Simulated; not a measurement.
# Br: properties of a relaxed candidate

The task, for Br: see whether it has a gap, which orbitals make up the states near it and how charge is shared, tighten the relaxation, compute its phonons and repeat the electronic structure at other levels of theory.

Method: DFT PBE, scalar-relativistic, plane waves, PAW, unless a step names another level.

1 further run of the same task is left out (set aside as unsound or not needed).

### 1 The starting structure

Symmetry: P4/mmm, No. 123, tetragonal system. Conventional cell: a = 2.869 Å, b = 2.869 Å, c = 23.800 Å, α = 90.00°, β = 90.00°, γ = 90.00°. Around Br (site symmetry 4/mmm) lie 4 Br at 2.87 Å.

Coordinates:

```cif
data_structure
_symmetry_space_group_name_H-M 'P 1'
_symmetry_Int_Tables_number 1
_cell_length_a 2.8691
_cell_length_b 2.8691
_cell_length_c 23.8000
_cell_angle_alpha 90.000
_cell_angle_beta 90.000
_cell_angle_gamma 90.000
_cell_volume 195.91
loop_
_atom_site_label
_atom_site_type_symbol
_atom_site_fract_x
_atom_site_fract_y
_atom_site_fract_z
_atom_site_occupancy
Br1 Br 0.50000 0.50000 0.29412 1
```

It is the end of an earlier relaxation with the same method, from a generated guess; it is a trial structure. At a tolerance of 0.05 Å it has layer group p4/mmm (No. 61); it has 8.23 Å²/atom, an uncorrected energy of +0.18 eV/atom over the standard state.

It is a sheet, periodic along a and b, with vacuum along c; volumes and pressures of the box carry no meaning, and space groups named for it are those of the box.

### 2 Bands, states and charges

Contents of input.yaml:

```yaml
crystal:
  lattice:
    - [2.8690640849, 0.0, 0.0]
    - [0.0, 2.8690640849, 0.0]
    - [0.0, 0.0, 23.8]
  atoms:
    - { symbol: Br, position: [0.5, 0.5, 0.2941176471] }
  periodic: [true, true, false]
basis:
  ecutwfc: 420
kpoints:
  mp_grid: { grid: [20, 20, 1] }
  band_path:
    path: [[0.0, 0.0, 0.0], [0.0, 0.5, 0.0], [0.5, 0.5, 0.0], [0.0, 0.0, 0.0]]
    npoints: 14
hamiltonian:
  xc: pbe
scf:
  occupations: { method: gaussian, width: 0.1 }
  n_extra_bands: 6
output:
  forces: true
  stress: true
  eigenvalues: true
  populations: true
  dos: { projected: true, de: 0.02, nscf_kmesh: { grid: [24, 24, 1] } }
  bader: true
  write_density: true
  write_potential: true
  elf: true
  volumetric_format: npy
```

On the command line:

```
$ dft run input.yaml --threads 1 --pin off --max-ram 2048MiB --backend cpu --events-out ev --progress --plain --runs-dir out
```

The log of the run:

```text
Warning: RAYON_NUM_THREADS=1 ignored (pool sized by the plan → 1); use --threads N
scf.n_extra_bands = 6 over 4 filled bands (N_el = 7.0): the run solves 10 bands
Engine: dft, aarch64-unknown-linux-gnu
Pseudopotentials: kind: paw
Pseudopotential: Br, paw, valence charge 7, recommended cutoff 420 eV (normal), Br.paw
Functional definition: PBE
  parameter kappa = 0.804
  parameter beta = 0.06672455060314922
  exchange = pbe_x(kappa = kappa, mu = beta*pi^2/3)
  correlation = pbe_c(beta = beta)
Crystal: 1 atoms, lattice volume = 195.910 Å³
Basis set: ecut = 420 eV, 3843 PW (Γ), exchange–correlation on 40×40×320 points (8 copies of the dense FFT grid, shifted against one another)
Bands: 10, of which v1, the nominal top of the filled ones, is band 4 counted from 1 (3 counted from 0)
Symmetry: 16 space group operations
Space group: P4/mmm (ITA 123), of the structure as read, at distance tolerance 5.8e-5 Å
k-points: 66 of 400
Non-local potential: Br, projectors of the file, l = 0: 2, l = 1: 2, l = 2: 2
PAW form: soft (Blöchl's): semilocal exchange-correlation on the pseudo side does not see the compensation charge
PAW one-centre angular grid: Br, 110 points (default); XC on 64 Gauss nodes
Initial density: superposition of atomic densities (neutral atoms: chi_scale 0, normalization atom), corrected by the library's trained network
Initial wavefunctions: pseudopotential atomic-orbital guess
Functional: x = pbe(κ = 0.804, μ = 0.2195149727645171), c = pbe(β = 0.06672455060314922)
SCF iter   1: F=—  HF=-2782.997883 eV  |F-HF|=—  |Δ(HF+E_count)|=         —  Δρ=3.35e-4  dr2=4.55e-4  ethr=1.77e-3  ⟨swp⟩=10.5  Hψ=7203  notcnv=0  defer=1
preconditioner: auto → LDOS  [metal: Δε(μ)=0.018 eV  Ē_g=13.394 eV  σ=0.100 eV  W_gap=0.10  n_scr=10 (ndim 8)  ℏωp=6.7 eV  f_vac=0.799  D(μ)=0.81/eV (n_scr^D=6)  β→1.0]
SCF iter   2: F=—  HF=-2782.998685 eV  |F-HF|=—  |Δ(HF+E_count)|=   8.02e-4  Δρ=9.68e-5  dr2=2.83e-5  ethr=6.50e-6  ⟨swp⟩=3.8  Hψ=2054  notcnv=0  defer=125
SCF iter   3: F=—  HF=-2782.998659 eV  |F-HF|=—  |Δ(HF+E_count)|=   2.60e-5  Δρ=2.38e-5  dr2=1.20e-6  ethr=4.05e-7  ⟨swp⟩=2.5  Hψ=849  notcnv=0  defer=125
iter 4 did not close the SCF: its close was put off for the readings that it lacked (scf_convergence_deferred on its scf_iter line)
SCF iter   4: F=-2782.998660 eV  HF=-2782.998660 eV  |F-HF|=1.43e-7  |Δ(HF+E_count)|=   1.22e-6  Δρ=4.98e-6  dr2=5.65e-8  ethr=1.71e-8  ⟨swp⟩=3.2  Hψ=967  notcnv=0  defer=125
iter 5 did not close the SCF: its close was put off for the readings that it lacked (scf_convergence_deferred on its scf_iter line)
SCF iter   5: F=-2782.998660 eV  HF=-2782.998660 eV  |F-HF|=7.13e-9  |Δ(HF+E_count)|=   1.45e-7  Δρ=9.35e-7  dr2=2.12e-9  ethr=8.07e-10  ⟨swp⟩=2.8  Hψ=915  notcnv=0  defer=125
SCF iter   6: F=-2782.998660 eV  HF=-2782.998660 eV  |F-HF|=4.73e-10  |Δ(HF+E_count)|=   7.18e-9  Δρ=1.50e-7  dr2=5.83e-11  ethr=3.03e-11  ⟨swp⟩=18.7  Hψ=6796  notcnv=0
SCF 1 converged in 6 iterations: F = -2782.998660 eV  dr2 = 5.83e-11
NSCF: frozen V_eff on 43 k-points
NSCF: frozen V_eff on 91 k-points
SCF converged after 6 iterations
Free energy (F): -2782.998660 eV
Harris-Foulkes:  -2782.998660 eV  (|F-HF|=4.73e-10)
Internal energy: -2782.994613 eV  (E = F + TS)
E sigma→0 (E₀):  -2782.996637 eV
Entropy (-TS):   -0.004048 eV (-4.048 meV/atom)
Fermi energy:    -6.138241 eV
--- Per-component energies (eV) ---
  E_band       = -85.411925
  E_kinetic    = 130.963333
  E_local      = -3021.183658  (includes V_loc(G=0)·N_el)
  E_nonlocal   = 70.233018
  E_hartree    = 1423.823580
  E_xc         = -262.427302
  E_vxc        = -101.014308  (∫ρ·V_xc dr)
  E_paw        = -2247.076327  (= ΣΔE_a)
  E_vpaw       = -12.057714  (= ΣTr[D̂ρ^β])
  E_aug_tail   = -0.000000  (compensation charges beyond the density's cutoff)
  E_ewald      = 1122.672744
  E_smearing   = -0.004048  (= −TS)
  E_closure    = -0.000000  (closes the sum)
  Σ components = -2782.998660   (vs F -2782.998660, Δ=0.00e0)
--- Forces (eV/Å), atoms counted from 1 ---
  atom   1  Br     0.00000000     0.00000000     0.00000000
  max |Σ_I F_I| component: 0.00e0 eV/Å
--- 2D stress c σ (N/m, compression-positive) ---
        0.001587       0.000000       0.000000
        0.000000       0.001587       0.000000
        0.000000       0.000000       0.000000
  P = ½ c Tr σ = 0.0016 N/m
--- Band table (eV; the first three rows and the last of 66) ---
  k-point 0: bands = ["-22.1220", "-9.4833", "-5.2971", "-5.2971", "-1.0996 (-1.0998°)", "-0.1813 (-0.1986°)", "0.5089", "0.8246", "1.8364", "2.4338"]
  k-point 1: bands = ["-22.0940", "-9.4544", "-5.5606", "-5.2771", "-1.0486 (-1.0488°)", "-0.1388 (-0.1557°)", "0.5556", "0.8679", "1.8860", "2.4742"]
  k-point 2: bands = ["-22.0113", "-9.3689", "-6.2434", "-5.2183", "-0.9023 (-0.9025°)", "-0.0120 (-0.0279°)", "0.6946", "0.9970", "2.0287", "2.5931"]
  k-point 65: bands = ["-19.2321", "-10.3420", "-10.3420", "-6.7008", "-0.4539", "3.7148", "3.7148", "6.8509", "6.9223", "8.1216"]
  ° read free of the cell's end (the report's vacuum.weakly_bound_levels)
--- Löwdin populations: 1 site ---
  site symbol       q [e]
     0     Br      6.9751
  spilling = 0.003555 (of n_electrons = 7.000000)
--- Bader charges: 1 site ---
  site symbol  charge [e]  shift [e]
     0     Br      0.0000     0.0000
  estimated error of the sums over rays = 3.5e-4 e
```

Run time: 24 s. Hardware: 1 thread of Arm Neoverse V1, shared host; peak memory 0.42 GiB.

Site by site:

| atom | Löwdin electrons | Bader charge (e) | Bader volume (Å³) |
| --- | --- | --- | --- |
| Br1 | 6.98 | +0.00 | 32.0 |

From bands.tsv, the levels nearest the Fermi level at the path's corners, in eV from the Fermi level:

```tsv
point	band 2	band 3	band 4	band 5	band 6	band 7
Γ	-3.35	0.84	0.84	5.04	5.96	6.65
X	-5.61	-1.83	1.78	6.81	9.22	9.91
M	-4.20	-4.20	-0.56	5.68	9.85	9.85
Γ	-3.35	0.84	0.84	5.04	5.96	6.65
```

States per cell in windows of 1 eV, from dos.tsv and pdos.tsv (zero at the Fermi level):

```
from  to  total  Br 4p
  -8  -7   0.00   0.00
  -7  -6   0.00   0.00
  -6  -5   0.32   0.32
  -5  -4   0.75   0.74
  -4  -3   0.77   0.75
  -3  -2   1.19   1.16
  -2  -1   1.32   1.30
  -1   0   0.66   0.64
   0   1   0.62   0.61
   1   2   0.38   0.38
   2   3   0.00   0.00
   3   4   0.00   0.00
   4   5   0.00   0.00
   5   6   0.35   0.00
```

Below -8 eV lie 2 or so more states.

Density in a lattice plane of the grid's cell (edges 2.87 and 23.80 Å, at 0.500 of the third edge), which holds Br.

Values in e/Å³, 12 rows by 6 columns:
```
0.00 0.00 0.00 0.00 0.00 0.00
0.00 0.00 0.00 0.00 0.00 0.00
0.00 0.00 0.00 0.00 0.00 0.00
0.00 0.00 0.00 0.00 0.00 0.00
0.00 0.00 0.00 0.00 0.00 0.00
0.00 0.00 0.00 0.00 0.00 0.00
0.00 0.00 0.00 0.00 0.00 0.00
0.09 0.19 0.52 0.75 0.52 0.19
0.07 0.14 0.36 0.53 0.36 0.14
0.00 0.00 0.00 0.00 0.00 0.00
0.00 0.00 0.00 0.00 0.00 0.00
0.00 0.00 0.00 0.00 0.00 0.00
```
Columns run along the first of these edges and rows up along the second, over one cell in 6 and 12 even steps from the bottom left corner. Atoms in the plane (fractional): Br at (0.50, 0.29).

ELF in the same plane.

Ten even steps from '0' (0.00) to '9' (0.92):
```
000000
000000
000000
000000
000000
000000
000000
000000
000000
000000
000000
000100
038983
384048
159995
001210
000000
000000
000000
000000
```
Columns run along the first of these edges and rows up along the second, over one cell in 6 and 20 even steps from the bottom left corner. Atoms in the plane (fractional): Br at (0.50, 0.29).

Both are smooth fields of the valence electrons: close to the nuclei they are not physical.

The highest ELF values outside the cores: 0.94 beside Br, off the lines to its neighbours, 0.8 Å from Br.

### 3 Variant: pseudopotentials.kind paw, pseudopotentials.source jth

Contents of input.yaml:

```yaml
crystal:
  lattice:
    - [2.8690640849, 0.0, 0.0]
    - [0.0, 2.8690640849, 0.0]
    - [0.0, 0.0, 23.8]
  atoms:
    - { symbol: Br, position: [0.5, 0.5, 0.2941176471] }
  periodic: [true, true, false]
basis:
  ecutwfc: 420
kpoints:
  mp_grid: { grid: [20, 20, 1] }
hamiltonian:
  xc: pbe
  pseudopotentials: { kind: paw, source: jth }
scf:
  occupations: { method: gaussian, width: 0.1 }
output:
  forces: true
  eigenvalues: true
  stress: true
```

On the command line:

```
$ dft run input.yaml --threads 1 --pin off --max-ram 2048MiB --backend cpu --events-out ev --progress --plain --runs-dir out
```

The log of the run, shortened:

```text
Warning: <dir> the checks of this Br dataset prove no rule for summing its radial tables, as where they were carried onto another mesh than they were made on, and Gregory's rule is taken, under which a leading mesh point left out moves its sums only by what lay on the interval it spanned. [...]
Warning: RAYON_NUM_THREADS=1 ignored (pool sized by the plan → 1); use --threads N
[...]
[... 1 set-up line as earlier in the session ...]
Pseudopotential: Br, paw, valence charge 7, recommended cutoff 300 eV (normal), Br.paw
[... 1 set-up line as earlier in the session ...]
[...]
Crystal: 1 atoms, lattice volume = 195.910 Å³
[...]
E sigma→0 (E₀):  -2780.397475 eV
Entropy (-TS):   -0.004085 eV (-4.085 meV/atom)
Fermi energy:    -6.147305 eV
[...]
--- Forces (eV/Å), atoms counted from 1 ---
  atom   1  Br     0.00000000     0.00000000     0.00000000
[...]
--- 2D stress c σ (N/m, compression-positive) ---
       -0.020136       0.000000       0.000000
        0.000000      -0.020136       0.000000
        0.000000       0.000000       0.000000
  P = ½ c Tr σ = -0.0201 N/m
--- Band table (eV; the first three rows and the last of 66) ---
  k-point 0: bands = ["-22.1321", "-9.4840", "-5.3019", "-5.3019", "-1.1024 (-1.1026°)", "-0.1812 (-0.1987°)", "0.5044", "0.8186"]
[...]
  ° read free of the cell's end (the report's vacuum.weakly_bound_levels)
```

Wall time 8 s (1 thread of Arm Neoverse V1, shared host); peak memory 0.43 GiB.

| run | ending | energy change | gap (eV) | force (eV/Å) | cycles | time |
| --- | --- | --- | --- | --- | --- | --- |
| step 2 | converged | - | 0.00 | 0.00 | 6 | 24 s |
| variant | converged | not comparable | 0.00 | 0.00 | 6 | 8 s |

A change of potentials puts the total energy on another scale; pressure, gap, moments and forces, where computed, barely move. The two sets of potentials agree on what can be compared.

(Continued in part 2 of 3.)
